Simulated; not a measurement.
# GaP (F-43m): Hf in place of Ga, part 2 of 3

Aim: put Hf in place of Ga into a supercell of GaP (F-43m) with 32 atoms, relax the atoms and find what it costs and how the neighbours respond, in several charge states.

DFT PBE, scalar-relativistic, plane waves, PAW.

### 7 More of the same log: Hf_Ga, charge +0, atoms relaxed at the host's cell

The log, continued:

```text
  k-point 1 ↑: bands = ["-54.5150", "-23.2806", "-23.2806", "-23.2806", "-7.4593", "-7.4593", "-7.4566", "-7.4463", "-7.4434", "-7.4434", "-7.4422", "-7.4386", "-7.4307", "-7.4306", "-7.4306", "-7.4269", "-7.4165", "-7.4030", "-7.4030", "-7.3770", "-7.3539", "-7.3539", "-7.3458", "-7.3454", "-7.3430", "-7.3430", "-7.3410", "-7.3409", "-7.3394", "-7.3394", "-7.3387", "-7.3360", "-7.3360", "-7.3359", "-7.3329", "-7.3237", "-7.3209", "-7.3209", "-7.3205", "-7.3198", "-7.3166", "-7.3166", "-7.3127", "-7.3111", "-7.3111", "-7.3084", "-7.3029", "-7.3029", "-7.3027", "-7.2972", "-7.2926", "-7.2925", "-7.2872", "-7.2872", "-7.2804", "-7.2803", "-7.2803", "-7.2802", "-7.2750", "-7.2746", "-7.2737", "-7.2737", "-7.2737", "-7.2712", "-7.2712", "-7.2700", "-7.2671", "-7.2671", "-7.2660", "-7.2643", "-7.2631", "-7.2631", "-7.2624", "-7.2472", "-7.2455", "-7.2452", "-7.2407", "-7.2396", "-7.2391", "-4.8900", "-4.4381", "-4.4375", "-4.4375", "-4.4296", "-4.4165", "-4.4165", "-4.4165", "-3.9939", "-3.9538", "-3.9538", "-3.7820", "-3.2991", "-3.2736", "-3.2736", "-3.1788", "-2.9688", "-2.6580", "-2.6294", "-2.6294", "-2.4407", "-2.2667", "-2.2667", "0.5478", "0.6447", "0.9605", "0.9846", "0.9846", "1.0381", "1.1299", "1.1299", "1.1366", "1.4490", "2.1588", "2.7655", "2.7655", "2.7861", "3.3017", "3.3510", "3.4630", "3.4630", "3.7054", "3.9972", "4.1789", "4.1789", "4.1995", "4.6768", "4.6768", "4.7251", "4.7481", "4.7679", "4.7679", "4.8168", "4.8417", "4.8592", "4.8592", "4.9549", "5.1285", "5.1285", "5.3463", "5.6917", "5.7669", "5.8080", "5.8583", "5.8583", "5.9038", "5.9731", "6.0542", "6.0542", "6.4519", "6.4519", "8.3461", "8.6816", "8.8641", "9.2140", "9.2140", "9.2749", "9.7118", "9.7209", "9.7209", "9.8596", "10.1406", "10.1634", "10.1634", "10.2076", "10.4153", "10.4419", "10.5762", "10.5762", "10.5854", "10.7137", "11.0079", "11.0823", "11.1267", "11.1267", "11.1440", "11.2417", "11.5234", "11.5234", "11.8855", "11.8855", "11.9243", "12.0532", "12.0754"]
  k-point 0 ↓: bands = ["-54.3678", "-23.0615", "-23.0615", "-23.0615", "-7.4488", "-7.4460", "-7.4460", "-7.4460", "-7.4439", "-7.4439", "-7.4438", "-7.4438", "-7.4438", "-7.4272", "-7.4272", "-7.4272", "-7.3968", "-7.3902", "-7.3902", "-7.3902", "-7.3468", "-7.3468", "-7.3468", "-7.3459", "-7.3459", "-7.3439", "-7.3439", "-7.3439", "-7.3292", "-7.3292", "-7.3264", "-7.3264", "-7.3264", "-7.3243", "-7.3243", "-7.3243", "-7.3190", "-7.3190", "-7.3190", "-7.3177", "-7.3134", "-7.3108", "-7.3108", "-7.3108", "-7.3083", "-7.3083", "-7.3071", "-7.3071", "-7.3071", "-7.2830", "-7.2830", "-7.2830", "-7.2826", "-7.2826", "-7.2826", "-7.2805", "-7.2805", "-7.2805", "-7.2804", "-7.2804", "-7.2780", "-7.2638", "-7.2638", "-7.2638", "-7.2628", "-7.2628", "-7.2628", "-7.2625", "-7.2624", "-7.2624", "-7.2624", "-7.2606", "-7.2606", "-7.2436", "-7.2436", "-7.2436", "-7.2373", "-7.2373", "-7.2373", "-4.4631", "-4.4433", "-4.4433", "-4.4433", "-4.3853", "-4.3853", "-4.3853", "-4.3738", "-4.3738", "-4.3738", "-4.1536", "-2.9002", "-2.9002", "-2.9002", "-2.8945", "-2.8945", "-2.8945", "-2.8941", "-2.8941", "-2.7841", "-2.7841", "-2.7841", "-2.4375", "1.0596", "1.0596", "1.0698", "1.0698", "1.0698", "1.0766", "1.0766", "1.0766", "1.1924", "1.1924", "1.1924", "2.5151", "3.2659", "3.2659", "3.2659", "3.6329", "3.9095", "3.9095", "3.9394", "3.9394", "3.9394", "3.9541", "3.9541", "3.9541", "4.2560", "4.2560", "4.2560", "4.7969", "5.0805", "5.0805", "5.1143", "5.1295", "5.1295", "5.1295", "5.1890", "5.1890", "5.1890", "5.3846", "5.3846", "5.3846", "6.3266", "6.3266", "6.3266", "6.4204", "6.4204", "6.4685", "6.4685", "6.4685", "8.6420", "8.6420", "9.1601", "9.1601", "9.1601", "9.2932", "9.3194", "9.3194", "9.3194", "9.5405", "9.5405", "9.5405", "9.6511", "9.6511", "9.6511", "10.7797", "10.8636", "10.8636", "10.9173", "10.9173", "10.9173", "11.8240", "11.8240", "11.8240", "11.8787", "11.8787", "11.9098", "11.9098", "11.9098", "12.0853", "12.0853", "12.0853", "12.1547"]
  k-point 1 ↓: bands = ["-54.3678", "-23.0615", "-23.0615", "-23.0615", "-7.4562", "-7.4562", "-7.4534", "-7.4433", "-7.4404", "-7.4404", "-7.4389", "-7.4354", "-7.4273", "-7.4273", "-7.4271", "-7.4232", "-7.4124", "-7.3995", "-7.3995", "-7.3739", "-7.3506", "-7.3506", "-7.3420", "-7.3418", "-7.3394", "-7.3394", "-7.3380", "-7.3378", "-7.3362", "-7.3362", "-7.3355", "-7.3324", "-7.3324", "-7.3321", "-7.3298", "-7.3215", "-7.3191", "-7.3191", "-7.3174", "-7.3165", "-7.3131", "-7.3131", "-7.3101", "-7.3089", "-7.3089", "-7.3047", "-7.3011", "-7.3011", "-7.3000", "-7.2936", "-7.2896", "-7.2893", "-7.2838", "-7.2838", "-7.2770", "-7.2769", "-7.2765", "-7.2765", "-7.2713", "-7.2711", "-7.2703", "-7.2703", "-7.2698", "-7.2678", "-7.2678", "-7.2663", "-7.2632", "-7.2632", "-7.2622", "-7.2606", "-7.2592", "-7.2592", "-7.2591", "-7.2461", "-7.2441", "-7.2438", "-7.2382", "-7.2371", "-7.2365", "-4.8761", "-4.4267", "-4.3854", "-4.3854", "-4.3854", "-4.3852", "-4.3852", "-4.3830", "-3.9824", "-3.9423", "-3.9423", "-3.7670", "-3.2890", "-3.2623", "-3.2623", "-3.1668", "-2.9521", "-2.6484", "-2.6196", "-2.6196", "-2.4243", "-2.2574", "-2.2574", "0.5651", "0.6575", "0.9720", "0.9990", "0.9990", "1.0457", "1.1485", "1.1485", "1.1558", "1.4651", "2.1947", "2.7833", "2.7833", "2.7972", "3.3292", "3.3831", "3.4808", "3.4808", "3.7732", "4.0270", "4.1950", "4.1950", "4.2295", "4.7011", "4.7011", "4.7464", "4.7688", "4.7792", "4.7792", "4.8498", "4.8548", "4.8732", "4.8732", "4.9860", "5.1562", "5.1562", "5.3877", "5.7270", "5.7993", "5.8433", "5.8740", "5.8740", "5.9195", "5.9853", "6.0789", "6.0789", "6.4714", "6.4714", "8.5673", "9.0127", "9.0186", "9.3039", "9.3039", "9.3321", "9.7427", "9.7436", "9.7436", "9.8774", "10.1587", "10.1959", "10.1959", "10.2447", "10.4385", "10.4657", "10.5965", "10.5965", "10.6608", "10.7490", "11.0486", "11.1072", "11.1539", "11.1539", "11.2002", "11.3032", "11.5625", "11.5625", "11.9112", "11.9112", "11.9462", "12.0990", "12.0997"]
--- Relaxed structure (4 steps of the walk, 4 accepted, 0 SCFs on fresh bases) ---
  F+E_penalty+E_count = -84570.30719962 eV   max|allowed force component| = 7.594e-3 eV/Å
  atoms:
    - { symbol: Hf, position: [0.5, 0.5, -1.4709287758515808e-19] }
    - { symbol: Ga, position: [0.5, 0.7528459033135998, 0.747729326896447] }
    - { symbol: Ga, position: [0.5, -2.2402429891630334e-19, 0.5] }
    - { symbol: Ga, position: [0.7528459033135997, 0.24772932689644683, 0.0] }
    - { symbol: Ga, position: [0.5, 0.24772932689644692, 0.2528459033135997] }
    - { symbol: Ga, position: [0.7528459033135998, 0.5, 0.747729326896447] }
    - { symbol: Ga, position: [0.7522706731035532, 0.7522706731035532, 0.5051165764171528] }
    - { symbol: Ga, position: [-6.216058843556782e-20, -2.2402429891630334e-19, -1.4709287758515548e-19] }
    - { symbol: Ga, position: [0.7522706731035532, 0.005116576417152796, 0.2522706731035531] }
    - { symbol: Ga, position: [-0.005116576417152796, 0.24715409668640032, 0.7471540966864004] }
    - { symbol: Ga, position: [-6.216058843556766e-20, 0.5, 0.5] }
    - { symbol: Ga, position: [0.24772932689644683, 0.7528459033135997, 0.0] }
    - { symbol: Ga, position: [0.005116576417152796, 0.7522706731035532, 0.2522706731035531] }
    - { symbol: Ga, position: [0.24715409668640032, -0.005116576417152796, 0.7471540966864004] }
    - { symbol: Ga, position: [0.24715409668640037, 0.24715409668640037, 0.49488342358284726] }
    - { symbol: Ga, position: [0.24772932689644692, 0.5, 0.2528459033135997] }
    - { symbol: P, position: [0.23837428316262202, 0.5, 0.0] }
    - { symbol: P, position: [0.24900971999428112, 0.7478088756668498, 0.7490097199942812] }
    - { symbol: P, position: [0.2521911243331503, 0.001200844327431394, 0.5012008443274315] }
    - { symbol: P, position: [0.5, 0.23837428316262202, 0.0] }
    - { symbol: P, position: [0.24900971999428118, 0.24900971999428118, 0.24780887566684978] }
    - { symbol: P, position: [0.49999999999999994, 0.49999999999999994, 0.738374283162622] }
    - { symbol: P, position: [0.5, 0.7509902800057189, 0.4987991556725686] }
    - { symbol: P, position: [0.7509902800057189, -0.0012008443274314495, 0.0] }
    - { symbol: P, position: [0.5000000000000001, -0.001200844327431394, 0.2509902800057189] }
    - { symbol: P, position: [0.7478088756668498, 0.24900971999428112, 0.7490097199942812] }
    - { symbol: P, position: [0.7509902800057189, 0.5, 0.4987991556725686] }
    - { symbol: P, position: [-0.0012008443274314495, 0.7509902800057189, 0.0] }
    - { symbol: P, position: [0.7616257168373781, 0.7616257168373781, 0.26162571683737795] }
    - { symbol: P, position: [0.0012008443274314495, 0.0012008443274314495, 0.7521911243331504] }
    - { symbol: P, position: [0.001200844327431394, 0.2521911243331503, 0.5012008443274315] }
    - { symbol: P, position: [-0.001200844327431394, 0.5000000000000001, 0.2509902800057189] }
--- Löwdin populations: 32 sites ---
  site symbol       q [e]    m [muB]
     0     Hf     25.3097     0.5844
     1     Ga     12.9593     0.0229
     2     Ga     12.9510     0.0091
     3     Ga     12.9593     0.0229
     4     Ga     12.9593     0.0229
     5     Ga     12.9593     0.0229
     6     Ga     12.9593     0.0229
     7     Ga     12.9510     0.0091
     8     Ga     12.9593     0.0229
     9     Ga     12.9593     0.0229
    10     Ga     12.9510     0.0091
    11     Ga     12.9593     0.0229
    12     Ga     12.9593     0.0229
    13     Ga     12.9593     0.0229
    14     Ga     12.9593     0.0229
    15     Ga     12.9593     0.0229
    16      P      5.1191    -0.0132
    17      P      4.9983     0.0087
    18      P      4.9983     0.0087
    19      P      5.1191    -0.0132
    20      P      4.9983     0.0087
    21      P      5.1191    -0.0132
    22      P      4.9983     0.0087
    23      P      4.9983     0.0087
    24      P      4.9983     0.0087
    25      P      4.9983     0.0087
    26      P      4.9983     0.0087
    27      P      4.9983     0.0087
    28      P      5.1191    -0.0132
    29      P      4.9983     0.0087
    30      P      4.9983     0.0087
    31      P      4.9983     0.0087
  spilling = 0.002889 (of n_electrons = 301.000000)
```

It took 75 s on 8 threads of Arm Neoverse V1, shared host; peak memory 2.6 GiB.

Relaxation path:

```
step  energy from step 1 (eV/cell)  largest force component (eV/Å)
   1                        0.0000                          0.9142
   2                       -0.3713                          0.1328
   3                       -0.3821                          0.0076
   4                       -0.3821                          0.0076
```

Step 1 is the start. Step 4 solves the same geometry again.

The largest move, 0.11 Å, is shared by several atoms, P22 among them.

Result: free energy -84570.307 eV, no gap on the mesh, cell moment 1.00 μB.

### 8 Charge +1, atoms relaxed

input.yaml reads:

```yaml
crystal:
  lattice:
    - [-5.5051169769, 5.5051169769, 5.5051169769]
    - [5.5051169769, -5.5051169769, 5.5051169769]
    - [5.5051169769, 5.5051169769, -5.5051169769]
  atoms:
    - { symbol: Hf, position: [0.5, 0.5, 0.0] }
    - { symbol: Ga, position: [0.5, 0.7528459033, 0.7477293269] }
    - { symbol: Ga, position: [0.5, 0.0, 0.5] }
    - { symbol: Ga, position: [0.7528459033, 0.2477293269, 0.0] }
    - { symbol: Ga, position: [0.5, 0.2477293269, 0.2528459033] }
    - { symbol: Ga, position: [0.7528459033, 0.5, 0.7477293269] }
    - { symbol: Ga, position: [0.7522706731, 0.7522706731, 0.5051165764] }
    - { symbol: Ga, position: [0.0, 0.0, 0.0] }
    - { symbol: Ga, position: [0.7522706731, 0.0051165764, 0.2522706731] }
    - { symbol: Ga, position: [-0.0051165764, 0.2471540967, 0.7471540967] }
    - { symbol: Ga, position: [0.0, 0.5, 0.5] }
    - { symbol: Ga, position: [0.2477293269, 0.7528459033, 0.0] }
    - { symbol: Ga, position: [0.0051165764, 0.7522706731, 0.2522706731] }
    - { symbol: Ga, position: [0.2471540967, -0.0051165764, 0.7471540967] }
    - { symbol: Ga, position: [0.2471540967, 0.2471540967, 0.4948834236] }
    - { symbol: Ga, position: [0.2477293269, 0.5, 0.2528459033] }
    - { symbol: P, position: [0.2383742832, 0.5, 0.0] }
    - { symbol: P, position: [0.24900972, 0.7478088757, 0.74900972] }
    - { symbol: P, position: [0.2521911243, 0.0012008443, 0.5012008443] }
    - { symbol: P, position: [0.5, 0.2383742832, 0.0] }
    - { symbol: P, position: [0.24900972, 0.24900972, 0.2478088757] }
    - { symbol: P, position: [0.5, 0.5, 0.7383742832] }
    - { symbol: P, position: [0.5, 0.75099028, 0.4987991557] }
    - { symbol: P, position: [0.75099028, -0.0012008443, 0.0] }
    - { symbol: P, position: [0.5, -0.0012008443, 0.25099028] }
    - { symbol: P, position: [0.7478088757, 0.24900972, 0.74900972] }
    - { symbol: P, position: [0.75099028, 0.5, 0.4987991557] }
    - { symbol: P, position: [-0.0012008443, 0.75099028, 0.0] }
    - { symbol: P, position: [0.7616257168, 0.7616257168, 0.2616257168] }
    - { symbol: P, position: [0.0012008443, 0.0012008443, 0.7521911243] }
    - { symbol: P, position: [0.0012008443, 0.2521911243, 0.5012008443] }
    - { symbol: P, position: [-0.0012008443, 0.5, 0.25099028] }
  host:
    lattice:
      - [0.0, 2.7525584885, 2.7525584885]
      - [2.7525584885, 0.0, 2.7525584885]
      - [2.7525584885, 2.7525584885, 0.0]
    atoms:
      - { symbol: Ga, position: [0.0, 0.0, 0.0] }
      - { symbol: P, position: [0.25, 0.25, 0.25] }
total_charge: 1
basis:
  ecutwfc: 420
  xc_grid: 2
kpoints:
  mp_grid: { grid: [2, 2, 2], shift: [0.5, 0.5, 0.5] }
hamiltonian:
  xc: pbe
scf:
  occupations: { method: gaussian, width: 0.02 }
output:
  forces: true
  stress: false
  eigenvalues: true
  charged_corrections:
    defect_position: [0.5, 0.5, 0.0]
    epsilon: [[12.8489, 0.0, 0.0], [0.0, 12.8489, 0.0], [0.0, 0.0, 12.8489]]
  write_density: true
  write_potential: true
  elf: true
  volumetric_format: npy
relax:
  adjacent_minimum: "off"
  f_tol: 0.03
  max_steps: 40
```

Command:

```sh
> dft run input.yaml --threads 8 --pin off --max-ram 16384MiB --backend cpu --events-out ev --progress --plain --runs-dir out
```

Standard output, shortened:

```text
Warning: RAYON_NUM_THREADS=8 ignored (pool sized by the plan → 8); use --threads N
[...]
[... 5 set-up lines as earlier in the session ...]
[...]
Crystal: 32 atoms, lattice volume = 667.359 Å³
[...]
Fermi energy:    7.404712 eV
[...]
--- Forces (eV/Å), atoms counted from 1 ---
  atom   1  Hf    -0.00000000     0.00000000     0.00000000
  atom   2  Ga    -0.00019741     0.00072824    -0.00072824
  atom   3  Ga    -0.00000000     0.00000000     0.00000000
  atom   4  Ga     0.00072824    -0.00072824    -0.00019741
  atom   5  Ga    -0.00019741    -0.00072824     0.00072824
  atom   6  Ga     0.00072824    -0.00019741    -0.00072824
  atom   7  Ga    -0.00072824    -0.00072824     0.00019741
  atom   8  Ga    -0.00000000    -0.00000000     0.00000000
[...]
```

(Continued in part 3 of 3.)
